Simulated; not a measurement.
# RuO (singlet): one geometry, many settings, part 2 of 2

Gaussian basis; the settings change from run to run.

## (5) CCSD on UHF/def2-SVP

Contents of in.yaml:

```yaml
crystal:
  periodic: [false, false, false]
  atoms:
    - {symbol: Ru, position_ang: [0.000000, 0.000000, 0.000000]}
    - {symbol: O, position_ang: [0.000000, 0.000000, 1.666400]}
basis:
  gaussian: {orbitals: def2-SVP}
magnetization: {spin_polarized: true, initial_magnetization: 0}
correlation: {method: ccsd, electrons: outside_noble_gas}
scf: {omitted_lower_state_checks: [cluster_reference]}
```

The run is started by

```
> dft run in.yaml --threads 1 --pin off --events-out ev --progress --plain --max-ram 2393MiB
```

Standard output:

```text
Functional definition: HF
  name "HF"
  cite "Fock, Z. Phys. 61, 126 (1930) doi:10.1007/BF01340294"
  parent pbe
  exchange = exact_x
  correlation = 0
these checks for a lower state are left out or cut short: cluster_reference
462 factors; integrals over basis functions are off by at most 1.6e-3 eV
mean field evaluation 1: about -4589.1525 eV, gradient 1.5e1 eV
mean field evaluation 2: about -4589.2512 eV, gradient 1.5e1 eV
mean field evaluation 4: about -4590.1969 eV, gradient 6.7e0 eV
mean field evaluation 8: about -4590.4790 eV, gradient 8.5e-1 eV
mean field evaluation 16: about -4590.5339 eV, gradient 2.4e-6 eV
mean field evaluation 32: about -4592.5807 eV, gradient 1.1e0 eV
mean field evaluation 64: about -4592.2644 eV, gradient 2.2e0 eV
mean field evaluation 96: about -4592.1401 eV, gradient 7.4e-1 eV
mean field evaluation 128: about -4592.8649 eV, gradient 3.8e-1 eV
mean field evaluation 160: about -4586.6188 eV, gradient 3.5e-1 eV
mean field evaluation 192: about -4582.4202 eV, gradient 4.4e0 eV
mean field evaluation 224: about -4592.8676 eV, gradient 2.1e-1 eV
mean field evaluation 256: about -4590.8400 eV, gradient 8.2e-2 eV
mean field evaluation 288: about -4592.6466 eV, gradient 3.1e0 eV
mean field evaluation 320: about -4592.5858 eV, gradient 1.7e-2 eV
mean field evaluation 352: about -4592.5858 eV, gradient 1.4e-2 eV
mean field evaluation 384: about -4591.8598 eV, gradient 1.6e0 eV
mean field evaluation 416: about -4592.1665 eV, gradient 5.6e-3 eV
mean field evaluation 448: about -4592.6021 eV, gradient 3.1e-2 eV
mean field evaluation 480: about -4592.3866 eV, gradient 1.9e0 eV
mean field evaluation 512: about -4592.5977 eV, gradient 7.6e-1 eV
mean field evaluation 544: about -4592.5807 eV, gradient 6.4e-1 eV
mean field evaluation 576: about -4592.0297 eV, gradient 8.3e-1 eV
mean field evaluation 608: about -4592.5443 eV, gradient 1.1e-3 eV
mean field evaluation 640: about -4589.2879 eV, gradient 2.0e1 eV
mean field evaluation 672: about -4592.7781 eV, gradient 6.0e-1 eV
mean field evaluation 704: about -4592.8691 eV, gradient 6.2e-1 eV
mean field evaluation 736: about -4592.2750 eV, gradient 4.8e-1 eV
mean field evaluation 768: about -4592.8612 eV, gradient 7.4e-1 eV
mean field evaluation 800: about -4592.5423 eV, gradient 5.0e-2 eV
mean field evaluation 832: about -4592.1202 eV, gradient 1.7e0 eV
mean field evaluation 864: about -4592.0061 eV, gradient 2.6e-1 eV
mean field evaluation 896: about -4590.0697 eV, gradient 6.6e0 eV
mean field -4592.87987311 eV, -168.7852221710 hartree, gradient 1.1e-6 eV, S^2 2.077928; 41 other end points of the search recorded, 0 dependent functions left out
5 core orbitals not correlated: weight in the atoms' cores, before any rotation towards them, 0.993 or more for the frozen orbitals, at most 0.005 for the correlated occupied ones
reference -4592.87987311 eV, -168.7852221710 hartree; 7, 7 occupied and 33, 33 virtual orbitals, 462 factors
second order -9.48924319 eV of doubles, -0.00000000 eV of singles
cycle   1  -9.03218837 eV  change    4.6e-1 eV  update   1.7e-1
cycle   2  -9.61476853 eV  change   -5.8e-1 eV  update   7.9e-2
cycle   3  -9.97884694 eV  change   -3.6e-1 eV  update   6.5e-2
cycle   4  -10.10064580 eV  change   -1.2e-1 eV  update   3.5e-2
cycle   5  -10.14438904 eV  change   -4.4e-2 eV  update   1.9e-2
cycle   6  -10.16554763 eV  change   -2.1e-2 eV  update   9.6e-3
cycle   7  -10.18485646 eV  change   -1.9e-2 eV  update   7.4e-3
cycle   8  -10.19170399 eV  change   -6.8e-3 eV  update   5.1e-3
cycle   9  -10.20158377 eV  change   -9.9e-3 eV  update   3.2e-3
cycle  10  -10.20387404 eV  change   -2.3e-3 eV  update   1.5e-3
cycle  11  -10.20422171 eV  change   -3.5e-4 eV  update   9.3e-4
cycle  12  -10.20543866 eV  change   -1.2e-3 eV  update   5.4e-4
cycle  13  -10.20515304 eV  change    2.9e-4 eV  update   3.0e-4
cycle  14  -10.20549455 eV  change   -3.4e-4 eV  update   1.8e-4
cycle  15  -10.20533926 eV  change    1.6e-4 eV  update   1.2e-4
cycle  16  -10.20534480 eV  change   -5.5e-6 eV  update   8.0e-5
cycle  17  -10.20534996 eV  change   -5.2e-6 eV  update   5.3e-5
cycle  18  -10.20537696 eV  change   -2.7e-5 eV  update   3.5e-5
cycle  19  -10.20539106 eV  change   -1.4e-5 eV  update   2.4e-5
cycle  20  -10.20540447 eV  change   -1.3e-5 eV  update   1.6e-5
WARN: the results are in doubt because among natural orbitals the method converges to other amplitudes
Total energy: -4603.08527758 eV, -169.1602638676 hartree
In doubt: among natural orbitals the method converges to other amplitudes
Checks for a lower state left out: cluster_reference
```

Wall time 9 s (1 thread of Arm Neoverse V2, shared host).

From the report: ⟨S²⟩ of the determinant 2.078 (pure singlet: 0.00); correlation -10.2054 eV; T1 0.074; largest double amplitude 0.12. The determinant is far from a pure spin state, so its energy mixes those of several spin states (harmless only where they are near-degenerate, as at dissociation). The program marks this result as in doubt; its last lines say why.

## (6) BCCD(T) on RHF/def2-SVP

Contents of in.yaml:

```yaml
crystal:
  periodic: [false, false, false]
  atoms:
    - {symbol: Ru, position_ang: [0.000000, 0.000000, 0.000000]}
    - {symbol: O, position_ang: [0.000000, 0.000000, 1.666400]}
basis:
  gaussian: {orbitals: def2-SVP}
magnetization: {spin_polarized: false}
correlation: {method: bccd_t, electrons: outside_noble_gas, diis_vectors: 1}
scf: {lower_state_search: full}
```

The command is unchanged.

Standard output:

```text
Functional definition: HF
  name "HF"
  cite "Fock, Z. Phys. 61, 126 (1930) doi:10.1007/BF01340294"
  parent pbe
  exchange = exact_x
  correlation = 0
462 factors; integrals over basis functions are off by at most 1.6e-3 eV
mean field evaluation 1: about -4589.2529 eV, gradient 2.1e1 eV
mean field evaluation 2: about -4589.2667 eV, gradient 2.1e1 eV
mean field evaluation 4: about -4590.2051 eV, gradient 9.3e0 eV
mean field evaluation 8: about -4590.5142 eV, gradient 6.9e-1 eV
mean field evaluation 16: about -4590.5339 eV, gradient 2.6e-6 eV
mean field evaluation 32: about -4590.5358 eV, gradient 5.0e-1 eV
mean field evaluation 64: about -4589.4281 eV, gradient 2.1e1 eV
mean field evaluation 96: about -4588.9870 eV, gradient 3.4e0 eV
mean field evaluation 128: about -4588.9785 eV, gradient 1.5e-1 eV
mean field evaluation 160: about -4591.1675 eV, gradient 1.1e-1 eV
mean field evaluation 192: about -4591.1625 eV, gradient 4.2e-1 eV
mean field evaluation 224: about -4588.9139 eV, gradient 3.9e0 eV
mean field evaluation 256: about -4589.0932 eV, gradient 1.8e-1 eV
mean field evaluation 288: about -4583.3508 eV, gradient 4.9e1 eV
mean field evaluation 320: about -4588.9787 eV, gradient 8.2e-3 eV
mean field evaluation 352: about -4586.9665 eV, gradient 2.3e1 eV
mean field evaluation 384: about -4589.0935 eV, gradient 2.9e-2 eV
mean field evaluation 416: about -4588.9593 eV, gradient 7.9e-1 eV
mean field evaluation 448: about -4573.5612 eV, gradient 4.0e1 eV
mean field evaluation 480: about -4590.4528 eV, gradient 1.4e0 eV
mean field evaluation 512: about -4580.1339 eV, gradient 5.9e-2 eV
mean field evaluation 544: about -4578.4726 eV, gradient 2.0e0 eV
mean field evaluation 576: about -4589.0935 eV, gradient 7.1e-4 eV
mean field evaluation 608: about -4588.9606 eV, gradient 1.1e0 eV
mean field evaluation 640: about -4584.0868 eV, gradient 1.1e1 eV
mean field evaluation 672: about -4582.8786 eV, gradient 4.9e-4 eV
mean field evaluation 704: about -4582.8782 eV, gradient 1.8e-1 eV
mean field evaluation 736: about -4591.1663 eV, gradient 3.6e-2 eV
mean field evaluation 768: about -4581.9946 eV, gradient 3.7e1 eV
mean field evaluation 800: about -4589.0934 eV, gradient 5.1e-2 eV
mean field evaluation 832: about -4588.9787 eV, gradient 7.0e-3 eV
mean field evaluation 864: about -4570.5517 eV, gradient 6.0e1 eV
mean field evaluation 896: about -4581.1198 eV, gradient 3.5e1 eV
mean field evaluation 928: about -4574.9367 eV, gradient 5.7e-4 eV
mean field evaluation 960: about -4590.7015 eV, gradient 7.8e0 eV
mean field evaluation 992: about -4580.2193 eV, gradient 2.6e0 eV
mean field evaluation 1024: about -4588.9772 eV, gradient 5.7e-1 eV
mean field evaluation 1056: about -4582.3598 eV, gradient 2.6e1 eV
mean field evaluation 1088: about -4572.3628 eV, gradient 1.2e0 eV
mean field evaluation 1120: about -4562.5635 eV, gradient 7.1e1 eV
mean field evaluation 1152: about -4575.7356 eV, gradient 4.2e0 eV
mean field evaluation 1184: about -4590.4965 eV, gradient 1.7e0 eV
mean field evaluation 1216: about -4578.3319 eV, gradient 7.5e-2 eV
mean field evaluation 1248: about -4591.1664 eV, gradient 1.2e-3 eV
mean field evaluation 1280: about -4591.1664 eV, gradient 2.5e-3 eV
mean field evaluation 1312: about -4589.0935 eV, gradient 2.0e-2 eV
mean field evaluation 1344: about -4589.0935 eV, gradient 3.5e-3 eV
mean field -4591.16638691 eV, -168.7222527145 hartree, gradient 7.5e-7 eV, S^2 0.000000; 18 other end points of the search recorded, 0 dependent functions left out; unrestricted orbitals would lower it
mean field evaluation 1376: about -4592.7219 eV, gradient 1.2e0 eV
mean field evaluation 1408: about -4590.5802 eV, gradient 1.3e0 eV
mean field evaluation 1440: about -4591.1145 eV, gradient 3.8e0 eV
mean field evaluation 1472: about -4591.9973 eV, gradient 6.4e0 eV
mean field evaluation 1504: about -4591.4721 eV, gradient 3.0e0 eV
mean field evaluation 1536: about -4590.1402 eV, gradient 2.3e0 eV
mean field evaluation 1568: about -4592.1708 eV, gradient 4.6e-2 eV
mean field evaluation 1600: about -4576.2023 eV, gradient 6.5e1 eV
mean field evaluation 1632: about -4592.8680 eV, gradient 6.9e-1 eV
mean field evaluation 1664: about -4592.2867 eV, gradient 5.3e-3 eV
mean field evaluation 1696: about -4590.6567 eV, gradient 7.4e-1 eV
mean field evaluation 1728: about -4592.2647 eV, gradient 9.2e-1 eV
mean field evaluation 1760: about -4590.5339 eV, gradient 4.7e-4 eV
mean field evaluation 1792: about -4592.1374 eV, gradient 5.7e0 eV
mean field evaluation 1824: about -4592.8769 eV, gradient 7.4e-2 eV
mean field evaluation 1856: about -4591.9507 eV, gradient 3.2e0 eV
mean field evaluation 1888: about -4592.2736 eV, gradient 6.9e-1 eV
mean field evaluation 1920: about -4592.8725 eV, gradient 1.4e-1 eV
mean field evaluation 1952: about -4592.5377 eV, gradient 2.8e-4 eV
mean field evaluation 1984: about -4589.2085 eV, gradient 1.6e1 eV
mean field evaluation 2016: about -4590.2196 eV, gradient 1.2e0 eV
mean field evaluation 2048: about -4592.6040 eV, gradient 2.9e0 eV
mean field evaluation 2080: about -4591.7040 eV, gradient 1.5e-4 eV
mean field evaluation 2112: about -4592.5897 eV, gradient 2.4e-1 eV
mean field evaluation 2144: about -4591.7531 eV, gradient 9.3e-1 eV
mean field evaluation 2176: about -4591.9554 eV, gradient 6.5e0 eV
mean field evaluation 2208: about -4592.5443 eV, gradient 1.5e-2 eV
mean field evaluation 2240: about -4591.9136 eV, gradient 4.1e-4 eV
mean field evaluation 2272: about -4592.6422 eV, gradient 5.4e0 eV
mean field evaluation 2304: about -4592.3458 eV, gradient 5.3e-1 eV
mean field evaluation 2336: about -4591.1653 eV, gradient 3.4e-1 eV
mean field evaluation 2368: about -4591.1663 eV, gradient 4.3e-2 eV
mean field evaluation 2400: about -4590.7648 eV, gradient 5.3e0 eV
mean field evaluation 2432: about -4590.6778 eV, gradient 1.1e0 eV
determinant -4591.16638691 eV, -168.7222527145 hartree, with singles and doubles -4602.10345532 eV, -169.1241825653 hartree
determinant -4590.53387761 eV, -168.6990084265 hartree, with singles and doubles -4602.20216118 eV, -169.1278099387 hartree
determinant -4589.09346590 eV, -168.6460742727 hartree, with singles and doubles -4599.25658197 eV, -169.0195618993 hartree
determinant -4588.97865756 eV, -168.6418551439 hartree, with singles and doubles -4600.21497801 eV, -169.0547823043 hartree
determinant -4591.16638691 eV, -168.7222527145 hartree, with singles and doubles -4602.11900688 eV, -169.1247540745 hartree
determinant -4590.53387761 eV, -168.6990084265 hartree, with singles and doubles -4602.23859069 eV, -169.1291486984 hartree
unrestricted determinant -4592.87987311 eV, -168.7852221709 hartree, S^2 2.0779
5 core orbitals not correlated: weight in the atoms' cores, before any rotation towards them, 0.993 or more for the frozen orbitals, at most 0.004 for the correlated occupied ones
reference -4590.53387761 eV, -168.6990084265 hartree; 7, 7 occupied and 33, 33 virtual orbitals, 462 factors
second order -12.42526951 eV of doubles, -0.00000000 eV of singles
cycle   1  -11.06114230 eV  change    6.4e-1 eV  update   1.1e-1
cycle   2  -11.46186258 eV  change   -4.0e-1 eV  update   6.9e-2
cycle   3  -11.46419309 eV  change   -2.3e-3 eV  update   1.1e-2
cycle   4  -11.46008005 eV  change    4.1e-3 eV  update   8.8e-3
cycle   5  -11.46890398 eV  change   -8.8e-3 eV  update   5.8e-3
cycle   6  -11.46880199 eV  change    1.0e-4 eV  update   5.8e-3
cycle   7  -11.46686435 eV  change    1.9e-3 eV  update   3.8e-3
cycle   8  -11.46991498 eV  change   -3.1e-3 eV  update   4.0e-3
cycle   9  -11.46868599 eV  change    1.2e-3 eV  update   3.0e-3
cycle  10  -11.47332893 eV  change   -4.6e-3 eV  update   2.9e-3
cycle  11  -11.47063231 eV  change    2.7e-3 eV  update   2.1e-3
cycle  12  -11.47261217 eV  change   -2.0e-3 eV  update   2.0e-3
cycle  13  -11.47186592 eV  change    7.5e-4 eV  update   1.5e-3
cycle  14  -11.47463166 eV  change   -2.8e-3 eV  update   1.4e-3
cycle  15  -11.47301830 eV  change    1.6e-3 eV  update   1.1e-3
cycle  16  -11.47382707 eV  change   -8.1e-4 eV  update   9.6e-4
cycle  17  -11.47341928 eV  change    4.1e-4 eV  update   7.4e-4
cycle  18  -11.47479340 eV  change   -1.4e-3 eV  update   6.8e-4
cycle  19  -11.47402995 eV  change    7.6e-4 eV  update   5.5e-4
cycle  20  -11.47435848 eV  change   -3.3e-4 eV  update   4.4e-4
cycle  21  -11.47409921 eV  change    2.6e-4 eV  update   3.5e-4
cycle  22  -11.47474672 eV  change   -6.5e-4 eV  update   3.3e-4
cycle  23  -11.47441647 eV  change    3.3e-4 eV  update   2.7e-4
cycle  24  -11.47456273 eV  change   -1.5e-4 eV  update   2.1e-4
cycle  25  -11.47439495 eV  change    1.7e-4 eV  update   1.7e-4
cycle  26  -11.47468987 eV  change   -2.9e-4 eV  update   1.6e-4
cycle  27  -11.47455650 eV  change    1.3e-4 eV  update   1.3e-4
cycle  28  -11.47463404 eV  change   -7.8e-5 eV  update   1.0e-4
cycle  29  -11.47452689 eV  change    1.1e-4 eV  update   8.6e-5
cycle  30  -11.47465821 eV  change   -1.3e-4 eV  update   8.5e-5
cycle  31  -11.47460553 eV  change    5.3e-5 eV  update   6.5e-5
cycle  32  -11.47465529 eV  change   -5.0e-5 eV  update   5.5e-5
cycle  33  -11.47458767 eV  change    6.8e-5 eV  update   4.6e-5
cycle  34  -11.47464589 eV  change   -5.8e-5 eV  update   4.6e-5
cycle  35  -11.47462303 eV  change    2.3e-5 eV  update   3.5e-5
cycle  36  -11.47465925 eV  change   -3.6e-5 eV  update   3.1e-5
cycle  37  -11.47461783 eV  change    4.1e-5 eV  update   2.6e-5
cycle  38  -11.47464268 eV  change   -2.5e-5 eV  update   2.5e-5
cycle  39  -11.47463050 eV  change    1.2e-5 eV  update   1.9e-5
cycle  40  -11.47465550 eV  change   -2.5e-5 eV  update   1.7e-5
cycle  41  -11.47463276 eV  change    2.3e-5 eV  update   1.5e-5
cycle  42  -11.47464294 eV  change   -1.0e-5 eV  update   1.3e-5
cycle  43  -11.47463482 eV  change    8.1e-6 eV  update   1.1e-5
cycle  44  -11.47465170 eV  change   -1.7e-5 eV  update   9.6e-6
cycle  45  -11.47463929 eV  change    1.2e-5 eV  update   8.4e-6
perturbative correction -1.22944436 eV, -0.0451812468 hartree
WARN: the results are in doubt because among natural orbitals full CI differs from the method by -0.149 eV
Total energy: -4603.23796126 eV, -169.1658748895 hartree
In doubt: among natural orbitals full CI differs from the method by -0.149 eV
```

Run time: 16 s. Hardware: 1 thread of Arm Neoverse V2, shared host.

From the report: correlation -12.7041 eV; largest double amplitude 0.07. Mind the lines of doubt at the end of the log.

## (7) The runs in one table

 † marks a result that the program doubts.

```
                    level         correlated  functions  energy (eV)  time
     MP2 on UHF/def2-SVPD  outside noble gas         57   -4602.9962  21 s
  CCSD on RHF/def2-TZVP †            valence         71   -4613.1056  47 s
  BCCD on RHF/def2-TZVP †  outside noble gas         71   -4607.1362  35 s
   CCSD on UHF/def2-SVP †  outside noble gas         45   -4603.0853   9 s
BCCD(T) on RHF/def2-SVP †  outside noble gas         45   -4603.2380  16 s
```

## (8) Results

What follows sums up all 2 parts.

```
quantity                          value
    runs                              5
quickest    CCSD on UHF/def2-SVP †, 9 s
 slowest  CCSD on RHF/def2-TZVP †, 47 s
```

What this shows: Total energies in different bases, with other cores or another treatment of relativity can't be set against each other. CCSD on RHF/def2-TZVP † took 5 times as long as CCSD on UHF/def2-SVP †; the jobs differ in more than the method.
